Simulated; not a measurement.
**Ionisation of Sr¹⁰⁺: one atom, several choices of exchange strength α**

How much does the choice of exchange strength α matter for taking an electron from Sr¹⁰⁺? Both Sr¹⁰⁺ ([Ar] 3d10) and Sr¹¹⁺ ([Ar] 3d9) are run for each choice.

Program: a radial shooting solver on a logarithmic mesh, Libxc functionals. Level of theory: scalar-relativistic Kohn-Sham, spin-polarised, spherical densities, point nucleus; open shells are filled with parallel spins first. These are calculated values, not measurements, unless marked.

### 1 What is computed

| Property | Result |
| --- | --- |
| element | strontium (Z = 38) |
| charge | +10 |
| electrons | 28 |
| configuration | [Ar] 3d10 |
| ion | Sr¹¹⁺, [Ar] 3d9 |
| choices | α = 0.641; α = 0.667; α = 0.759; α = 0.853; α = 0.985 |

The outer shells:

Sr¹⁰⁺
```
[Ar] core
3d [↑↓][↑↓][↑↓][↑↓][↑↓]
```

Sr¹¹⁺
```
[Ar] core
3d [↑↓][↑↓][↑↓][↑↓][↑ ]
```

### 2 α = 0.641: Sr¹⁰⁺

The run's settings:

```text
Z 38
configuration [Ar] 3d10
relativity scalar-relativistic
functional xalpha 0.641
spin polarised
nucleus point
c 137.035999084
```

### 3 α = 0.641: Sr¹¹⁺

The run's settings:

```text
Z 38
configuration [Ar] 3d9
relativity scalar-relativistic
functional xalpha 0.641
spin polarised
nucleus point
c 137.035999084
```

### 4 α = 0.667: Sr¹⁰⁺

The run's settings:

```text
Z 38
configuration [Ar] 3d10
relativity scalar-relativistic
functional xalpha 0.667
spin polarised
nucleus point
c 137.035999084
```

### 5 α = 0.667: Sr¹¹⁺

The run's settings:

```text
Z 38
configuration [Ar] 3d9
relativity scalar-relativistic
functional xalpha 0.667
spin polarised
nucleus point
c 137.035999084
```

### 6 α = 0.759: Sr¹⁰⁺

The run's settings:

```text
Z 38
configuration [Ar] 3d10
relativity scalar-relativistic
functional xalpha 0.759
spin polarised
nucleus point
c 137.035999084
```

### 7 α = 0.759: Sr¹¹⁺

The run's settings:

```text
Z 38
configuration [Ar] 3d9
relativity scalar-relativistic
functional xalpha 0.759
spin polarised
nucleus point
c 137.035999084
```

### 8 α = 0.853: Sr¹⁰⁺

The run's settings:

```text
Z 38
configuration [Ar] 3d10
relativity scalar-relativistic
functional xalpha 0.853
spin polarised
nucleus point
c 137.035999084
```

### 9 α = 0.853: Sr¹¹⁺

The run's settings:

```text
Z 38
configuration [Ar] 3d9
relativity scalar-relativistic
functional xalpha 0.853
spin polarised
nucleus point
c 137.035999084
```

### 10 α = 0.985: Sr¹⁰⁺

The run's settings:

```text
Z 38
configuration [Ar] 3d10
relativity scalar-relativistic
functional xalpha 0.985
spin polarised
nucleus point
c 137.035999084
```

### 11 α = 0.985: Sr¹¹⁺

The run's settings:

```text
Z 38
configuration [Ar] 3d9
relativity scalar-relativistic
functional xalpha 0.985
spin polarised
nucleus point
c 137.035999084
```

**Question.** What will these runs give? Wanted: for each run, exchange strength α; E(Sr¹⁰⁺); Δ-SCF; −ε(HOMO); <r> HOMO; error.

As calculated:

| exchange strength α | E(Sr¹⁰⁺) (hartree) | Δ-SCF (eV) | −ε(HOMO) (eV) | <r> HOMO (bohr) | error (eV) |
| --- | --- | --- | --- | --- | --- |
| α = 0.641 | -3138.38335 | 320.02 | 299.65 | 0.4866 | -4.05 |
| α = 0.667 | -3142.01360 | 321.81 | 301.41 | 0.4855 | -2.26 |
| α = 0.759 | -3154.88853 | 328.17 | 307.71 | 0.4818 | +4.10 |
| α = 0.853 | -3168.09079 | 334.74 | 314.23 | 0.4780 | +10.67 |
| α = 0.985 | -3186.71102 | 344.10 | 323.51 | 0.4729 | +20.03 |

What this shows: The NIST Atomic Spectra Database lists 324.1 eV (measured). The smallest miss is that of α = 0.667 (-2.26 eV), the largest that of α = 0.985 (+20.03 eV). The ionisation energies span 24.08 eV, the total energies of Sr¹⁰⁺ 1315 eV: most of the change in the total cancels in the difference. α = 2/3 is LDA exchange; there is no correlation term. The tabulated value is met near α = 0.70. Open shells are spherical and high-spin; term and fine-structure splittings are not resolved.

**Sources of the measured values.**

NIST Atomic Spectra Database reports: ionisation energy of Sr¹⁰⁺ 324.07 ± 0.15 eV.

Cost: 10 timed runs behind this took 0.16 to 0.17 s of wall time each (median 0.17 s), on one thread (processor not recorded).
